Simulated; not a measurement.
**C: a stacking-fault curve**

Aim: for C, slide the crystal rigidly across a (1 1 1) plane.

Program: an electronic-structure code. Level of theory: DFT r2SCAN, scalar-relativistic, plane waves, PAW. These are calculated values, not measurements.

### Step 1. The structure to begin with

It takes space group Fd-3m (No. 227, cubic). Conventional cell: a = 3.567 Å, b = 3.567 Å, c = 3.567 Å, α = 90.00°, β = 90.00°, γ = 90.00°. C (site symmetry -43m) has 4 C at 1.54 Å in its first shell of neighbours.

Structure file:

```xyz
12
Lattice="1.7834 -1.7834 0.0000 1.7834 0.0000 -1.7834 7.1336 7.1336 7.1336" Properties=species:S:1:pos:R:3 pbc="T T T"
C     5.3502    1.7834    1.7834
C     1.7834    1.7834    1.7834
C     5.3502    3.5668    3.5668
C     8.9170    5.3502    5.3502
C     8.9170    3.5668    3.5668
C     1.7834    0.0000    0.0000
C     6.2419    2.6751    2.6751
C     6.2419    0.8917    0.8917
C     6.2419    4.4585    4.4585
C     2.6751   -0.8917   -0.8917
C     6.2419    6.2419    6.2419
C     2.6751    0.8917    0.8917
```

No relaxation comes first: the listed cell is the starting point.

### Step 2. The undisturbed cell

Contents of input.yaml:

```yaml
crystal:
  lattice:
    - [1.7834, -1.7834, 0.0]
    - [1.7834, 0.0, -1.7834]
    - [7.1336, 7.1336, 7.1336]
  atoms:
    - { symbol: C, position: [0.6666666667, 0.6666666667, 0.4166666667] }
    - { symbol: C, position: [0.0, 0.0, 0.25] }
    - { symbol: C, position: [0.3333333333, 0.3333333333, 0.5833333333] }
    - { symbol: C, position: [0.6666666667, 0.6666666667, 0.9166666667] }
    - { symbol: C, position: [1.0, 1.0, 0.75] }
    - { symbol: C, position: [0.3333333333, 0.3333333333, 0.0833333333] }
    - { symbol: C, position: [0.6666666667, 0.6666666667, 0.5416666667] }
    - { symbol: C, position: [1.0, 1.0, 0.375] }
    - { symbol: C, position: [0.3333333333, 0.3333333333, 0.7083333333] }
    - { symbol: C, position: [0.6666666667, 0.6666666667, 0.0416666667] }
    - { symbol: C, position: [0.0, 0.0, 0.875] }
    - { symbol: C, position: [0.3333333333, 0.3333333333, 0.2083333333] }
basis:
  ecutwfc: 500
kpoints:
  mp_grid: { grid: [10, 10, 2] }
hamiltonian:
  xc: r2scan
scf:
  occupations: { method: gaussian, width: 0.05 }
output:
  forces: true
  stress: true
  eigenvalues: true
  write_density: true
  write_potential: true
  elf: true
  volumetric_format: npy
```

The run is started by

```console
dft run input.yaml --threads 2 --pin off --max-ram 5120MiB --backend cpu --events-out ev --progress --plain --runs-dir out
```

The program printed:

```text
Warning: RAYON_NUM_THREADS=2 ignored (pool sized by the plan → 2); use --threads N
Engine: dft, x86_64-unknown-linux-gnu
Pseudopotentials: kind: paw
Pseudopotential: C, paw, valence charge 4, recommended cutoff 500 eV (meta_gga), C.paw
Functional definition: r2SCAN
  parameter k0 = 0.174
  parameter k1 = 0.065
  parameter a1 = 4.9479
  exchange = r2scan_x(k0 = k0, k1 = k1, a1 = a1)
  correlation = r2scan_c
Crystal: 12 atoms, lattice volume = 68.066 Å³
Basis set: ecut = 500 eV, 1719 PW (Γ), exchange–correlation on 80×80×384 points (64 copies of the dense FFT grid, shifted against one another)
Bands: 36, of which v1, the nominal top of the filled ones, is band 24 counted from 1 (23 counted from 0)
Symmetry: 72 space group operations
Space group: Fd-3m (ITA 227), of the structure as read, at distance tolerance 4.1e-5 Å
k-points: 28 of 200
Non-local potential: C, projectors of the file, l = 0: 2, l = 1: 2, l = 2: 1
PAW form: soft (Blöchl's): semilocal exchange-correlation on the pseudo side does not see the compensation charge
PAW frozen core: C, regenerated for the run's functional (the file was generated under x = pbe(κ = 0.804, μ = 0.2195149727645171), c = pbe(β = 0.06672455060314922))
PAW one-centre angular grid: C, 302 points (default); XC on 239 of its mesh's 2573 points in the sphere
Initial density: superposition of atomic densities (neutral atoms: chi_scale 0, normalization atom), corrected by the library's trained network
Initial wavefunctions: pseudopotential atomic-orbital guess
Functional: x = r2scan, c = r2scan; τ floored in thin density (d = 2e-4 eV/Å³)
SCF iter   1: F=—  HF=-3018.330868 eV  |F-HF|=—  |Δ(HF+E_count)|=         —  Δρ=8.85e-3  dr2=1.43e-2  dr2_τ=2.29e0  ethr=1.77e-3  ⟨swp⟩=6.2  Hψ=4739  notcnv=0  defer=24
preconditioner: auto → none  [insulator: Δε(μ)=4.339 eV  Ē_g=18.081 eV  σ=0.050 eV  W_gap=1.00  n_scr=10 (ndim 8)  ℏωp=31.2 eV  f_vac=0.000  D(μ)=0.00/eV (n_scr^D=0)  ε∞_Penn≈4.0]
SCF iter   2: F=—  HF=-3018.665758 eV  |F-HF|=—  |Δ(HF+E_count)|=   3.35e-1  Δρ=5.58e-3  dr2=5.85e-3  dr2_τ=3.49e-4  ethr=2.99e-5  ⟨swp⟩=2.2  Hψ=2109  notcnv=0  defer=177
SCF iter   3: F=—  HF=-3018.665874 eV  |F-HF|=—  |Δ(HF+E_count)|=   1.16e-4  Δρ=1.91e-3  dr2=7.47e-4  dr2_τ=1.01e-4  ethr=1.22e-5  ⟨swp⟩=2.1  Hψ=1476  notcnv=0  defer=177
SCF iter   4: F=—  HF=-3018.666071 eV  |F-HF|=—  |Δ(HF+E_count)|=   1.97e-4  Δρ=3.90e-4  dr2=3.07e-5  dr2_τ=1.97e-6  ethr=1.56e-6  ⟨swp⟩=2.0  Hψ=1415  notcnv=0  defer=177
SCF iter   5: F=—  HF=-3018.666089 eV  |F-HF|=—  |Δ(HF+E_count)|=   1.72e-5  Δρ=9.71e-5  dr2=1.94e-6  dr2_τ=1.87e-7  ethr=6.40e-8  ⟨swp⟩=1.4  Hψ=1093  notcnv=0  defer=177
SCF iter   6: F=-3018.666090 eV  HF=-3018.666089 eV  |F-HF|=5.02e-9  |Δ(HF+E_count)|=   9.36e-7  Δρ=6.93e-6  dr2=1.01e-8  dr2_τ=1.19e-9  ethr=2.08e-10  ⟨swp⟩=13.9  Hψ=7464  notcnv=0
SCF 1 converged in 6 iterations: F = -3018.666090 eV  dr2 = 1.01e-8
SCF converged after 6 iterations
Free energy (F): -3018.666090 eV
Harris-Foulkes:  -3018.666089 eV  (|F-HF|=5.02e-9)
Internal energy: -3018.666090 eV  (E = F + TS)
E sigma→0 (E₀):  -3018.666090 eV
Fermi energy:    15.487302 eV
--- Per-component energies (eV) ---
  E_band       = 181.570824
  E_kinetic    = 1104.792606
  E_local      = -726.846547  (includes V_loc(G=0)·N_el)
  E_nonlocal   = 315.110555
  E_hartree    = 160.073201
  E_xc         = -575.157985
  E_vxc        = -794.772701  (∫ρ·V_xc dr)
  E_paw        = -1208.607623  (= ΣΔE_a)
  E_vpaw       = -78.800416  (= ΣTr[D̂ρ^β])
  E_aug_tail   = 0.000050  (compensation charges beyond the density's cutoff)
  E_vtau       = 41.941579  (kinetic-family band-sum trace: ∫τ·v_τ [+ j·A + Jᵃ·Aᵃ] dr)
  E_ewald      = -2087.733061
  E_core_change = -0.297285  (= ΣΔE_core)
  E_smearing   = -0.000000  (= −TS)
  E_closure    = -0.000000  (closes the sum)
  Σ components = -3018.666090   (vs F -3018.666090, Δ=0.00e0)
--- Forces (eV/Å), atoms counted from 1 ---
  atom   1  C      0.00001368     0.00001368     0.00001368
  atom   2  C      0.00001368     0.00001368     0.00001368
  atom   3  C      0.00001368     0.00001368     0.00001368
  atom   4  C      0.00001368     0.00001368     0.00001368
  atom   5  C      0.00001368     0.00001368     0.00001368
  atom   6  C      0.00001368     0.00001368     0.00001368
  atom   7  C     -0.00001368    -0.00001368    -0.00001368
  atom   8  C     -0.00001368    -0.00001368    -0.00001368
  atom   9  C     -0.00001368    -0.00001368    -0.00001368
  atom  10  C     -0.00001368    -0.00001368    -0.00001368
  atom  11  C     -0.00001368    -0.00001368    -0.00001368
  atom  12  C     -0.00001368    -0.00001368    -0.00001368
  max |Σ_I F_I| component: 1.91e-16 eV/Å
--- Stress (GPa, compression-positive) ---
       -2.443645      -0.003405      -0.003405
       -0.003405      -2.443645      -0.003405
       -0.003405      -0.003405      -2.443645
  P = ⅓ Tr σ = -2.4436 GPa (-24.436 kbar)
--- Band table (eV; the first three rows and the last of 28) ---
  k-point 0: bands = ["-9.3846", "-8.5843", "-8.5843", "-6.2424", "-6.2424", "-3.4412", "-0.7390", "3.3781", "3.3781", "9.2909", "9.2909", "10.3176", "10.3176", "10.8273", "10.8273", "10.8273", "10.8273", "12.2015", "12.2015", "12.2015", "12.2015", "13.2875", "13.2875", "13.2875", "19.1675", "19.1675", "19.1675", "20.5944", "20.5944", "20.5944", "20.5944", "21.0477", "21.0477", "22.0167", "22.0167", "22.0167"]
  k-point 1: bands = ["-9.1839", "-9.1839", "-7.5955", "-7.5955", "-4.6150", "-4.6150", "0.7686", "0.7686", "6.2975", "6.2975", "10.4465", "10.4465", "10.4465", "10.4465", "11.4354", "11.4354", "11.4354", "11.4354", "11.9772", "11.9772", "12.9448", "12.9448", "12.9448", "12.9448", "19.6174", "19.6174", "19.6174", "19.6174", "19.9259", "19.9259", "21.5035", "21.5035", "21.5035", "21.5035", "21.7793", "21.7793"]
  k-point 2: bands = ["-9.1278", "-8.3296", "-8.3292", "-5.9955", "-5.9942", "-3.2115", "-0.5089", "3.5498", "3.5615", "9.1523", "9.2034", "9.2389", "9.2775", "9.8638", "9.9075", "10.3027", "10.3273", "10.9659", "11.0111", "11.7993", "11.8516", "12.5654", "12.6038", "12.9734", "19.3277", "19.3806", "20.0291", "20.1568", "20.2638", "20.9790", "21.5346", "21.7124", "21.7289", "22.0614", "22.1638", "22.2193"]
  k-point 27: bands = ["-2.7378", "-2.7378", "-1.7469", "-1.7469", "-0.9305", "-0.9305", "0.8557", "0.8557", "1.3185", "1.3185", "1.8664", "1.8664", "3.6419", "3.6419", "4.8154", "4.8154", "4.8861", "4.8861", "6.9249", "6.9249", "7.9889", "7.9889", "8.4595", "8.4595", "20.1682", "20.1682", "21.3072", "21.3072", "21.4952", "21.4952", "24.5658", "24.5658", "26.1235", "26.1235", "26.3401", "26.3401"]
```

Wall time 2.5 s (2 threads of Intel Xeon 6975P-C (Granite Rapids), shared host); peak memory 0.55 GiB.

Density in a lattice plane of the grid's cell (edges 2.52 and 12.36 Å, at 0.000 of the third edge), which holds C.

Ten even steps from '0' (0.09 e/Å³) to '9' (1.86 e/Å³):
```
111211
874347
962126
951015
984248
443334
001110
002420
014741
001210
111211
874347
962126
951015
984248
443334
001110
002420
014741
001210
```
Columns run along the first of these edges and rows up along the second, over one cell in 6 and 20 even steps from the bottom left corner. Atoms in the plane (fractional): C at (0.00, 0.25), C at (1.00, 0.75), C at (1.00, 0.38), C at (1.00, 0.88).

ELF in the same plane.

Values, 12 rows by 6 columns:
```
0.46 0.72 0.73 0.55 0.73 0.72
0.82 0.72 0.33 0.10 0.33 0.72
0.01 0.53 0.72 0.50 0.72 0.53
0.18 0.21 0.32 0.40 0.32 0.21
0.03 0.20 0.73 0.89 0.72 0.20
0.01 0.06 0.30 0.48 0.30 0.06
0.46 0.72 0.73 0.55 0.73 0.72
0.82 0.72 0.33 0.10 0.33 0.72
0.01 0.53 0.72 0.50 0.72 0.53
0.18 0.21 0.32 0.40 0.32 0.21
0.03 0.20 0.73 0.89 0.72 0.20
0.01 0.06 0.30 0.48 0.30 0.06
```
Columns run along the first of these edges and rows up along the second, over one cell in 6 and 12 even steps from the bottom left corner. Atoms in the plane (fractional): C at (0.00, 0.25), C at (1.00, 0.75), C at (1.00, 0.38), C at (1.00, 0.88).

Both are smooth fields of the valence electrons: close to the nuclei they are not physical.

Maxima of ELF outside the ion cores: 0.95 on the C–C line, 0.7 Å from C.

The cell is repeated 6 times, 12 atoms in all. Reference values: F = -3018.6661 eV; pressure -2.44 GPa; largest force 0.000 eV/Å; gap on the mesh 4.40 eV.

### Step 3. Setting up a stacking-fault curve

The cut lies on the cell's a–b face, a (1 1 1) plane of area 5.51 Å², between layers 1.54 Å apart (C below, C above); the cell is 12.4 Å thick. Vector c is tilted by f times 1·a + 1·b (length 4.368 Å) with the atoms' Cartesian places fixed: one unrelaxed fault per cell.

### Step 4. f = 0.167

Contents of input.yaml:

```yaml
crystal:
  lattice:
    - [1.7834, -1.7834, 0.0]
    - [1.7834, 0.0, -1.7834]
    - [7.72818556, 6.83630722, 6.83630722]
  atoms:
    - { symbol: C, position: [0.6215131933, 0.6215131933, 0.2708666667] }
    - { symbol: C, position: [-0.01737014, -0.01737014, 0.1042] }
    - { symbol: C, position: [0.2603965267, 0.2603965267, 0.4375333333] }
    - { symbol: C, position: [0.5381631933, 0.5381631933, 0.7708666667] }
    - { symbol: C, position: [0.89927986, 0.89927986, 0.6042] }
    - { symbol: C, position: [0.1770465267, 0.1770465267, 0.9375333333] }
    - { symbol: C, position: [0.6006756933, 0.6006756933, 0.3958666667] }
    - { symbol: C, position: [0.96179236, 0.96179236, 0.2292] }
    - { symbol: C, position: [0.2395590267, 0.2395590267, 0.5625333333] }
    - { symbol: C, position: [0.5173256933, 0.5173256933, 0.8958666667] }
    - { symbol: C, position: [-0.12155764, -0.12155764, 0.7292] }
    - { symbol: C, position: [0.3229090267, 0.3229090267, 0.0625333333] }
basis:
  ecutwfc: 500
kpoints:
  mp_grid: { grid: [10, 10, 2] }
hamiltonian:
  xc: r2scan
scf:
  occupations: { method: gaussian, width: 0.05 }
output:
  forces: true
  stress: true
  eigenvalues: true
  write_density: true
  write_potential: true
  elf: true
  volumetric_format: npy
```

The run is started by

```console
dft run input.yaml --threads 2 --pin off --max-ram 5120MiB --backend cpu --events-out ev --progress --plain --runs-dir out
```

The program printed (excerpt; [...] marks lines left out):

```text
Warning: RAYON_NUM_THREADS=2 ignored (pool sized by the plan → 2); use --threads N
[...]
[... 3 set-up lines as earlier in the session ...]
[...]
Crystal: 12 atoms, lattice volume = 68.066 Å³
Basis set: ecut = 500 eV, 1733 PW (Γ), exchange–correlation on 80×80×384 points (64 copies of the dense FFT grid, shifted against one another)
[...]
  atom   5  C      0.04379857    -0.03435995    -0.03435995
  atom   6  C      3.28082018    -2.73996367    -2.73996367
  atom   7  C     -0.04379857     0.03435995     0.03435995
  atom   8  C     -0.35101092     0.40389419     0.40389419
[...]
--- Stress (GPa, compression-positive) ---
      -30.887727      -1.470720      -1.470720
       -1.470711      13.950347      16.785878
       -1.470711      16.785878      13.950347
  P = ⅓ Tr σ = -0.9957 GPa (-9.957 kbar)
--- Band table (eV; the first three rows and the last of 62) ---
[...]
```

Run time: 5.8 s. Hardware: 2 threads of Intel Xeon 6975P-C (Granite Rapids), shared host; peak memory 0.59 GiB.

Axes a, b and c in the maps are those of this run's conventional cell (a, b, c = 4.368, 2.522, 12.377 Å).

Density in a lattice plane of the grid's cell (edges 4.37 and 12.38 Å, at 0.000 of the third edge), which holds C.

Ten even steps from '0' (0.09 e/Å³) to '9' (1.84 e/Å³):
```
20024489
20169876
00059300
11279200
59999300
59521000
49300001
99400367
43200597
00000383
00234795
00499763
00394100
12595000
99995003
97211002
95000003
96102678
42002984
00000363
```
Columns run along the first of these edges and rows up along the second, over one cell in 8 and 20 even steps from the bottom left corner. Atoms in the plane (fractional): C at (0.38, 0.27), C at (0.02, 0.10), C at (0.74, 0.44), C at (0.46, 0.77), C at (0.10, 0.60), C at (0.82, 0.94), C at (0.40, 0.40), C at (0.04, 0.23), C at (0.76, 0.56), C at (0.48, 0.90), C at (0.12, 0.73), C at (0.68, 0.06).

ELF in the same plane.

Ten even steps from ' ' (0.02) to '@' (0.93):
```
++  ..++==**--::
==  ::==  @@##==
    ..%%@@++::..
::--++**++==    
**..@@##::++  ..
**++**==--..  ..
##@@++      ..::
##  ++    **==@@
##++--    ++  ##
          ##@@##
    --++####  ++
    ++  ##%%==**
    ++@@##::..  
--==**++**..  ..
::##@@..**..  ++
++**++--::    ==
@@%%..    ..::++
  ==::  ====##@@
==++..  ++::--**
..      ..##@@##
```
Columns run along the first of these edges and rows up along the second, over one cell in 8 and 20 even steps from the bottom left corner. Atoms in the plane (fractional): C at (0.38, 0.27), C at (0.02, 0.10), C at (0.74, 0.44), C at (0.46, 0.77), C at (0.10, 0.60), C at (0.82, 0.94), C at (0.40, 0.40), C at (0.04, 0.23), C at (0.76, 0.56), C at (0.48, 0.90), C at (0.12, 0.73), C at (0.68, 0.06).

Both are smooth fields of the valence electrons: close to the nuclei they are not physical.

Maxima of ELF outside the ion cores: 0.95 on the C–C line, 0.8 Å from C.

### Step 5. Point f = 0.333

Contents of input.yaml:

```yaml
crystal:
  lattice:
    - [1.7834, -1.7834, 0.0]
    - [1.7834, 0.0, -1.7834]
    - [8.32241444, 6.53919278, 6.53919278]
  atoms:
    - { symbol: C, position: [0.5763868067, 0.5763868067, 0.2708666667] }
    - { symbol: C, position: [-0.03472986, -0.03472986, 0.1042] }
    - { symbol: C, position: [0.1875034733, 0.1875034733, 0.4375333333] }
    - { symbol: C, position: [0.4097368067, 0.4097368067, 0.7708666667] }
    - { symbol: C, position: [0.79862014, 0.79862014, 0.6042] }
    - { symbol: C, position: [0.0208534733, 0.0208534733, 0.9375333333] }
    - { symbol: C, position: [0.5347243067, 0.5347243067, 0.3958666667] }
    - { symbol: C, position: [0.92360764, 0.92360764, 0.2292] }
    - { symbol: C, position: [0.1458409733, 0.1458409733, 0.5625333333] }
    - { symbol: C, position: [0.3680743067, 0.3680743067, 0.8958666667] }
    - { symbol: C, position: [-0.24304236, -0.24304236, 0.7292] }
    - { symbol: C, position: [0.3124909733, 0.3124909733, 0.0625333333] }
basis:
  ecutwfc: 500
kpoints:
  mp_grid: { grid: [10, 10, 2] }
hamiltonian:
  xc: r2scan
scf:
  occupations: { method: gaussian, width: 0.05 }
output:
  forces: true
  stress: true
  eigenvalues: true
```

The run is started by

```console
dft run input.yaml --threads 2 --pin off --max-ram 5120MiB --backend cpu --events-out ev --progress --plain --runs-dir out
```

The program printed (excerpt; [...] marks lines left out):

```text
[...]
SCF converged after 10 iterations
Free energy (F): -3012.283207 eV
[...]
E sigma→0 (E₀):  -3012.282533 eV
Entropy (-TS):   -0.001349 eV (-0.112 meV/atom)
Fermi energy:    13.724194 eV
[...]
--- Forces (eV/Å), atoms counted from 1 ---
  atom   1  C     -0.16268095    -0.15759423    -0.15759423
  atom   2  C      0.24161904     0.24433032     0.24433032
  atom   3  C     -0.09224732    -0.08689719    -0.08689719
[...]
  atom   5  C     -0.10208338    -0.09660316    -0.09660316
  atom   6  C     -3.37967919    -3.38214784    -3.38214784
  atom   7  C      0.10208338     0.09660316     0.09660316
  atom   8  C      0.69491468     0.69026112     0.69026112
[...]
--- Stress (GPa, compression-positive) ---
        6.466166      14.378489      14.378489
       14.378489       6.510184      14.486905
       14.378489      14.486905       6.510184
  P = ⅓ Tr σ = 6.4955 GPa (64.955 kbar)
--- Band table (eV; the first three rows and the last of 62) ---
[...]
```

Run time: 5.2 s. Hardware: 2 threads of Intel Xeon 6975P-C (Granite Rapids), shared host; peak memory 0.59 GiB.

### Step 6. At f = 0.500

Contents of input.yaml:

```yaml
crystal:
  lattice:
    - [1.7834, -1.7834, 0.0]
    - [1.7834, 0.0, -1.7834]
    - [8.917, 6.2419, 6.2419]
  atoms:
    - { symbol: C, position: [0.5312333333, 0.5312333333, 0.2708666667] }
    - { symbol: C, position: [-0.0521, -0.0521, 0.1042] }
    - { symbol: C, position: [0.1145666667, 0.1145666667, 0.4375333333] }
    - { symbol: C, position: [0.2812333333, 0.2812333333, 0.7708666667] }
    - { symbol: C, position: [0.6979, 0.6979, 0.6042] }
    - { symbol: C, position: [-0.1354333333, -0.1354333333, 0.9375333333] }
    - { symbol: C, position: [0.4687333333, 0.4687333333, 0.3958666667] }
    - { symbol: C, position: [0.8854, 0.8854, 0.2292] }
    - { symbol: C, position: [0.0520666667, 0.0520666667, 0.5625333333] }
    - { symbol: C, position: [0.2187333333, 0.2187333333, 0.8958666667] }
    - { symbol: C, position: [-0.3646, -0.3646, 0.7292] }
    - { symbol: C, position: [0.3020666667, 0.3020666667, 0.0625333333] }
basis:
  ecutwfc: 500
kpoints:
  mp_grid: { grid: [10, 10, 2] }
hamiltonian:
  xc: r2scan
scf:
  occupations: { method: gaussian, width: 0.05 }
output:
  forces: true
  stress: true
  eigenvalues: true
  write_density: true
  write_potential: true
  elf: true
  volumetric_format: npy
```

The run is started by

```console
dft run input.yaml --threads 2 --pin off --max-ram 5120MiB --backend cpu --events-out ev --progress --plain --runs-dir out
```

The program printed (excerpt; [...] marks lines left out):

```text
Warning: RAYON_NUM_THREADS=2 ignored (pool sized by the plan → 2); use --threads N
[...]
[... 3 set-up lines as earlier in the session ...]
[...]
Crystal: 12 atoms, lattice volume = 68.066 Å³
Basis set: ecut = 500 eV, 1739 PW (Γ), exchange–correlation on 80×80×384 points (64 copies of the dense FFT grid, shifted against one another)
[...]
  atom   5  C     -0.07325240    -0.04998525    -0.04998525
  atom   6  C     -2.16900999    -1.94560366    -1.94560366
  atom   7  C      0.07325240     0.04998525     0.04998525
  atom   8  C      0.64681471     0.15505268     0.15505268
[...]
--- Stress (GPa, compression-positive) ---
       16.444190      11.375375      11.375375
       11.375370      -7.618879       5.731559
       11.375370       5.731559      -7.618879
  P = ⅓ Tr σ = 0.4021 GPa (4.021 kbar)
--- Band table (eV; the first three rows and the last of 62) ---
[...]
```

Wall time 6.3 s (2 threads of Intel Xeon 6975P-C (Granite Rapids), shared host); peak memory 0.59 GiB.

Axes a, b and c in the maps are those of this run's conventional cell (a, b, c = 4.368, 2.522, 12.547 Å).

Density in a lattice plane of the grid's cell (edges 4.37 and 12.55 Å, at 0.000 of the third edge), which holds C.

Ten even steps from ' ' (0.10 e/Å³) to '@' (1.85 e/Å³):
```
--++@@%%::    --
@@##**++..  ::%%
**..        ..##
**      ....==@@
++    --@@@@@@@@
..    --@@**::..
    ..==@@--    
==**##@@@@==    
**@@**==--..    
++##..          
@@%%::    --==++
**++..  ::%%@@##
        ..%%**..
    ....==@@**  
  --%%@@@@@@++  
  --@@**::....  
..==@@--        
##@@@@==    ==**
**==--..  ..**%%
..  ::--    ::--
```
Columns run along the first of these edges and rows up along the second, over one cell in 8 and 20 even steps from the bottom left corner. Atoms in the plane (fractional): C at (0.53, 0.73), C at (0.95, 0.90), C at (0.11, 0.56), C at (0.28, 0.23), C at (0.70, 0.40), C at (0.86, 0.06), C at (0.47, 0.60), C at (0.89, 0.77), C at (0.05, 0.44), C at (0.22, 0.10), C at (0.64, 0.27), C at (0.30, 0.94).

ELF in the same plane.

Ten even steps from '0' (0.02) to '9' (0.92):
```
49334003
19562043
83110038
61013465
61062791
20055653
01279600
64960501
51865301
99400001
23301558
56204329
10003983
01346561
05279161
05565320
27960001
96160164
96410251
10572166
```
Columns run along the first of these edges and rows up along the second, over one cell in 8 and 20 even steps from the bottom left corner. Atoms in the plane (fractional): C at (0.53, 0.73), C at (0.95, 0.90), C at (0.11, 0.56), C at (0.28, 0.23), C at (0.70, 0.40), C at (0.86, 0.06), C at (0.47, 0.60), C at (0.89, 0.77), C at (0.05, 0.44), C at (0.22, 0.10), C at (0.64, 0.27), C at (0.30, 0.94).

Both are smooth fields of the valence electrons: close to the nuclei they are not physical.

The highest ELF values outside the cores: 0.94 on the C–C line, 0.8 Å from C; 0.75 in the shell around C, 0.6 Å from C.

[end of part 1 of 2]
